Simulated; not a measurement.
# The nickel atom (triplet): density functionals in def2-TZVPD, part 2 of 2

Gaussian basis; def2-TZVPD, all electrons in the functionals, frozen cores in the correlation of double hybrids and RPA. Earlier steps stand in the parts before.

## Step 12: BHLYP (unrestricted)

File in.yaml:

```yaml
crystal:
  periodic: [false, false, false]
  atoms:
    - {symbol: Ni, position_ang: [0.000000, 0.000000, 0.000000]}
basis:
  gaussian: {orbitals: def2-TZVPD}
magnetization: {spin_polarized: true, initial_magnetization: 2}
hamiltonian: {xc: {name: BHLYP}}
```

On the command line:

```sh
> dft run in.yaml --threads 1 --pin off --events-out ev --progress --plain --max-ram 2393MiB
```

The log of the run (excerpt; [...] marks lines left out):

```text
Functional definition: BHLYP
  name "BHLYP"
  cite "Becke, J. Chem. Phys. 98, 1372 (1993) doi:10.1063/1.464304"
  cite "Becke, Phys. Rev. A 38, 3098 (1988) doi:10.1103/PhysRevA.38.3098"
  cite "Lee, Yang & Parr, Phys. Rev. B 37, 785 (1988) doi:10.1103/PhysRevB.37.785"
[...]
315 factors; integrals over basis functions are off by at most 1.2e-4 eV
[...]
mean field -41041.21207979 eV, -1508.2367251996 hartree, gradient 1.2e-6 eV, S^2 2.002802; 10 other end points of the search recorded, 0 dependent functions left out
reference -41041.21217753 eV, -1508.2367287914 hartree; 15, 13 occupied and 33, 35 virtual orbitals, 315 factors
Total energy: -41041.21217753 eV, -1508.2367287914 hartree
```

Wall time 12 s (1 thread of AMD EPYC 7R43, shared host).

From the report: ⟨S²⟩ of the determinant 2.003 (pure triplet: 2.00).

## Step 13: CAM-B3LYP (unrestricted)

Edit in.yaml of step 12 so:

```diff
@@ -7,2 +7,2 @@
 magnetization: {spin_polarized: true, initial_magnetization: 2}
-hamiltonian: {xc: {name: BHLYP}}
+hamiltonian: {xc: {name: CAM-B3LYP}}
```

Launched as before.

The log of the run (excerpt; [...] marks lines left out):

```text
Functional definition: CAM-B3LYP
  name "CAM-B3LYP"
  cite "Yanai, Tew & Handy, Chem. Phys. Lett. 393, 51 (2004) doi:10.1016/j.cplett.2004.06.011"
  cite "Iikura, Tsuneda, Yanai & Hirao, J. Chem. Phys. 115, 3540 (2001) doi:10.1063/1.1383587"
  cite "Becke, Phys. Rev. A 38, 3098 (1988) doi:10.1103/PhysRevA.38.3098"
  cite "Lee, Yang & Parr, Phys. Rev. B 37, 785 (1988) doi:10.1103/PhysRevB.37.785"
  cite "Vosko, Wilk & Nusair, Can. J. Phys. 58, 1200 (1980) doi:10.1139/p80-159"
[...]
  # Exact exchange under (alpha + beta erf(omega r))/r, Becke's under what is left of 1/r.
[...]
315 factors; integrals over basis functions are off by at most 1.2e-4 eV
78 factors; integrals over basis functions are off by at most 2.2e-4 eV
[...]
mean field -41044.88059646 eV, -1508.3715407005 hartree, gradient 2.9e-6 eV, S^2 2.000374; 8 other end points of the search recorded, 0 dependent functions left out
reference -41044.88066564 eV, -1508.3715432430 hartree; 15, 13 occupied and 33, 35 virtual orbitals, 315 factors
Total energy: -41044.88066564 eV, -1508.3715432430 hartree
```

Run time: 14 s. Hardware: 1 thread of AMD EPYC 7R43, shared host.

From the report: ⟨S²⟩ of the determinant 2.000 (pure triplet: 2.00).

## Step 14: wB97X-V (unrestricted)

Edit in.yaml of step 13 so:

```diff
@@ -7,2 +7,2 @@
 magnetization: {spin_polarized: true, initial_magnetization: 2}
-hamiltonian: {xc: {name: CAM-B3LYP}}
+hamiltonian: {xc: {name: wB97X-V}}
```

The command is unchanged.

The log of the run (excerpt; [...] marks lines left out):

```text
Functional definition: wB97X-V
  name "wB97X-V"
  cite "Mardirossian & Head-Gordon, Phys. Chem. Chem. Phys. 16, 9904 (2014) doi:10.1039/C3CP54374A"
  cite "Becke, J. Chem. Phys. 107, 8554 (1997) doi:10.1063/1.475007"
  cite "Vydrov & Van Voorhis, J. Chem. Phys. 133, 244103 (2010) doi:10.1063/1.3521275"
[...]
      + integral(e_c_pw_opposite_spin*poly(b97_u_opposite, cos0, cos1)) + vv10(b, c)
315 factors; integrals over basis functions are off by at most 1.2e-4 eV
69 factors; integrals over basis functions are off by at most 1.0e-4 eV
[...]
mean field -41037.87025785 eV, -1508.1139155084 hartree, gradient 3.8e-6 eV, S^2 2.000453; 8 other end points of the search recorded, 0 dependent functions left out
reference -41037.87025975 eV, -1508.1139155782 hartree; 15, 13 occupied and 33, 35 virtual orbitals, 315 factors
Total energy: -41037.87025975 eV, -1508.1139155782 hartree
```

Run time: 21 s. Hardware: 1 thread of AMD EPYC 7R43, shared host.

From the report: ⟨S²⟩ of the determinant 2.000 (pure triplet: 2.00).

## Step 15: wB97M-V (unrestricted)

Edit in.yaml of step 14 so:

```diff
@@ -7,2 +7,3 @@
 magnetization: {spin_polarized: true, initial_magnetization: 2}
-hamiltonian: {xc: {name: wB97X-V}}
+hamiltonian: {xc: {name: wB97M-V}}
+output: {orbitals: {seedname: orbitals}}
```

Same command.

The log of the run (excerpt; [...] marks lines left out):

```text
Functional definition: wB97M-V
  name "wB97M-V"
  cite "Mardirossian & Head-Gordon, J. Chem. Phys. 144, 214110 (2016) doi:10.1063/1.4952647"
  cite "Becke, J. Chem. Phys. 107, 8554 (1997) doi:10.1063/1.475007"
  cite "Vydrov & Van Voorhis, J. Chem. Phys. 133, 244103 (2010) doi:10.1063/1.3521275"
  # Of w^i u^j: cxij and so on, Table III.
[...]
  gx(w, u) = 1 - cx + cx01*u + cx10*w
  gss(w, u) = css00 + css04*u^4 + css10*w + css20*w^2 + css43*w^4*u^3
  gos(w, u) = cos00 + cos10*w + (cos20 + cos21*u)*w^2 + (cos60 + cos61*u)*w^6
[...]
      + integral(e_c_pw_mod_opposite_spin*gos(b97_w_opposite, b97_u_opposite)) + vv10(b, c)
315 factors; integrals over basis functions are off by at most 1.2e-4 eV
69 factors; integrals over basis functions are off by at most 1.0e-4 eV
[...]
mean field -41039.92646423 eV, -1508.1894796992 hartree, gradient 5.1e-6 eV, S^2 2.002534; 4 other end points of the search recorded, 0 dependent functions left out
reference -41039.92649275 eV, -1508.1894807474 hartree; 15, 13 occupied and 33, 35 virtual orbitals, 315 factors
Total energy: -41039.92649275 eV, -1508.1894807474 hartree
```

Wall time 13 s (1 thread of AMD EPYC 7R43, shared host).

From the report: ⟨S²⟩ of the determinant 2.003 (pure triplet: 2.00).

## Step 16: HSE06 (unrestricted)

Edit in.yaml of step 15 so:

```diff
@@ -7,3 +7,2 @@
 magnetization: {spin_polarized: true, initial_magnetization: 2}
-hamiltonian: {xc: {name: wB97M-V}}
-output: {orbitals: {seedname: orbitals}}
+hamiltonian: {xc: {name: HSE06}}
```

Same command.

The log of the run (excerpt; [...] marks lines left out):

```text
Functional definition: HSE06
  name "HSE06"
  cite "Heyd, Scuseria & Ernzerhof, J. Chem. Phys. 118, 8207 (2003) doi:10.1063/1.1564060"
  cite "Krukau, Vydrov, Izmaylov & Scuseria, J. Chem. Phys. 125, 224106 (2006) doi:10.1063/1.2404663"
  cite "Heyd & Scuseria, J. Chem. Phys. 120, 7274 (2004) doi:10.1063/1.1668634"
  cite "Ernzerhof & Perdew, J. Chem. Phys. 109, 3313 (1998) doi:10.1063/1.476928"
  cite "Perdew, Burke & Ernzerhof, Phys. Rev. Lett. 77, 3865 (1996) doi:10.1103/PhysRevLett.77.3865"
  parent pbe
[...]
  # The whole range is PBE's own exchange, as in plane waves. The composition of these papers is wPBEh.
[...]
315 factors; integrals over basis functions are off by at most 1.2e-4 eV
29 factors; integrals over basis functions are off by at most 3.1e-5 eV
[...]
mean field -41035.73770669 eV, -1508.0355456987 hartree, gradient 3.1e-6 eV, S^2 2.000297; 25 other end points of the search recorded, 0 dependent functions left out
reference -41035.73773627 eV, -1508.0355467860 hartree; 15, 13 occupied and 33, 35 virtual orbitals, 315 factors
Total energy: -41035.73773627 eV, -1508.0355467860 hartree
```

Wall time 20 s (1 thread of AMD EPYC 7R43, shared host).

From the report: ⟨S²⟩ of the determinant 2.000 (pure triplet: 2.00).

## Step 17: B2PLYP (unrestricted)

Edit in.yaml of step 16 so:

```diff
@@ -7,2 +7,3 @@
 magnetization: {spin_polarized: true, initial_magnetization: 2}
-hamiltonian: {xc: {name: HSE06}}
+hamiltonian: {xc: {name: B2PLYP}}
+correlation: {electrons: outside_noble_gas}
```

The command is unchanged.

The log of the run (excerpt; [...] marks lines left out):

```text
Functional definition: B2PLYP
  name "B2PLYP"
  cite "Grimme, J. Chem. Phys. 124, 034108 (2006) doi:10.1063/1.2148954"
  cite "Becke, Phys. Rev. A 38, 3098 (1988) doi:10.1103/PhysRevA.38.3098"
  cite "Lee, Yang & Parr, Phys. Rev. B 37, 785 (1988) doi:10.1103/PhysRevB.37.785"
[...]
315 factors; integrals over basis functions are off by at most 1.2e-4 eV
[...]
mean field -41031.52242452 eV, -1507.8806369362 hartree, gradient 2.5e-6 eV, S^2 2.003155; 12 other end points of the search recorded, 0 dependent functions left out
9 core orbitals not correlated: weight in the atoms' cores, before any rotation towards them, 1.000 or more for the frozen orbitals, at most 0.000 for the correlated occupied ones
reference -41031.52251677 eV, -1507.8806403264 hartree; 6, 4 occupied and 33, 35 virtual orbitals, 315 factors
second order -8.47736960 eV of doubles, -0.00000000 eV of singles
Total energy: -41033.81140656 eV, -1507.9647554748 hartree
```

Run time: 18 s. Hardware: 1 thread of AMD EPYC 7R43, shared host.

From the report: ⟨S²⟩ of the determinant 2.003 (pure triplet: 2.00).

## Step 18: PBE-QIDH (unrestricted)

Edit in.yaml of step 17 so:

```diff
@@ -7,3 +7,3 @@
 magnetization: {spin_polarized: true, initial_magnetization: 2}
-hamiltonian: {xc: {name: B2PLYP}}
+hamiltonian: {xc: {name: PBE-QIDH}}
 correlation: {electrons: outside_noble_gas}
```

The command is unchanged.

The log of the run (excerpt; [...] marks lines left out):

```text
Functional definition: PBE-QIDH
  name "PBE-QIDH"
  cite "Brémond, Sancho-García, Pérez-Jiménez & Adamo, J. Chem. Phys. 141, 031101 (2014) doi:10.1063/1.4890314"
  cite "Perdew, Burke & Ernzerhof, Phys. Rev. Lett. 77, 3865 (1996) doi:10.1103/PhysRevLett.77.3865"
[...]
315 factors; integrals over basis functions are off by at most 1.2e-4 eV
[...]
mean field -41025.20865826 eV, -1507.6486103060 hartree, gradient 5.3e-6 eV, S^2 2.003722; 10 other end points of the search recorded, 0 dependent functions left out
9 core orbitals not correlated: weight in the atoms' cores, before any rotation towards them, 1.000 or more for the frozen orbitals, at most 0.000 for the correlated occupied ones
reference -41025.20866567 eV, -1507.6486105781 hartree; 6, 4 occupied and 33, 35 virtual orbitals, 315 factors
second order -7.87614446 eV of doubles, -0.00000000 eV of singles
Total energy: -41027.83404715 eV, -1507.7450915682 hartree
```

Run time: 13 s. Hardware: 1 thread of AMD EPYC 7R43, shared host.

From the report: ⟨S²⟩ of the determinant 2.004 (pure triplet: 2.00).

## Step 19: RPA-PBE

File in.yaml:

```yaml
crystal:
  periodic: [false, false, false]
  atoms:
    - {symbol: Ni, position_ang: [0.000000, 0.000000, 0.000000]}
basis:
  gaussian: {orbitals: def2-TZVPD}
magnetization: {spin_polarized: true, initial_magnetization: 2}
hamiltonian: {xc: {name: PBE}}
correlation: {method: rpa, electrons: outside_noble_gas}
```

Launched as before.

The log of the run (excerpt; [...] marks lines left out):

```text
Functional definition: PBE
  name "PBE"
  cite "Perdew, Burke & Ernzerhof, Phys. Rev. Lett. 77, 3865 (1996) doi:10.1103/PhysRevLett.77.3865"
  parent pbe
[...]
315 factors; integrals over basis functions are off by at most 1.2e-4 eV
[...]
mean field -41035.82380032 eV, -1508.0387095813 hartree, gradient 1.4e-6 eV, S^2 2.000454; 10 other end points of the search recorded, 0 dependent functions left out
9 core orbitals not correlated: weight in the atoms' cores, before any rotation towards them, 1.000 or more for the frozen orbitals, at most 0.000 for the correlated occupied ones
reference -41000.95615900 eV, -1506.7573473969 hartree; 6, 4 occupied and 33, 35 virtual orbitals, 315 factors
Total energy: -41013.83482736 eV, -1507.2306297297 hartree
```

Run time: 12 s. Hardware: 1 thread of AMD EPYC 7R43, shared host.

From the report: ⟨S²⟩ of the determinant 2.000 (pure triplet: 2.00).

## Step 20: Side by side

| functional | energy (eV) | ⟨S²⟩ | time |
| --- | --- | --- | --- |
| SPW92 | -40969.5907 | 2.000 | 6.5 s |
| PBE | -41035.8238 | 2.000 | 10 s |
| BLYP | -41044.9725 | 2.001 | 18 s |
| revPBE | -41039.8215 | 2.001 | 14 s |
| r2SCAN | -41041.7209 | 2.004 | 40 s |
| B97M-V | -41033.5490 | 2.003 | 35 s |
| PBE0 | -41035.8503 | 2.000 | 10 s |
| B3LYP | -41043.6895 | 2.000 | 14 s |
| r2SCANh | -41041.1955 | 2.004 | 42 s |
| r2SCAN0 | -41040.5211 | 2.004 | 20 s |
| BHLYP | -41041.2122 | 2.003 | 12 s |
| CAM-B3LYP | -41044.8807 | 2.000 | 14 s |
| wB97X-V | -41037.8703 | 2.000 | 21 s |
| wB97M-V | -41039.9265 | 2.003 | 13 s |
| HSE06 | -41035.7377 | 2.000 | 20 s |
| B2PLYP | -41033.8114 | 2.003 | 18 s |
| PBE-QIDH | -41027.8340 | 2.004 | 13 s |
| RPA-PBE | -41013.8348 | 2.000 | 12 s |

Orbital levels of the runs that wrote orbitals: PBE HOMO -4.02, LUMO -4.00 eV; PBE0 HOMO -5.30, LUMO -2.50 eV; wB97M-V HOMO -7.18, LUMO -1.06 eV.

## Step 21: Outcome

The summary covers parts 1 to 2.

```
                quantity                      value
spread of total energies                    75.4 eV
       quickest, slowest  SPW92 6.5 s, r2SCANh 42 s
```

Total energies of different functionals can't be ranked; only differences within one functional count. These atomic energies are the zero for atomisation energies at the same level.
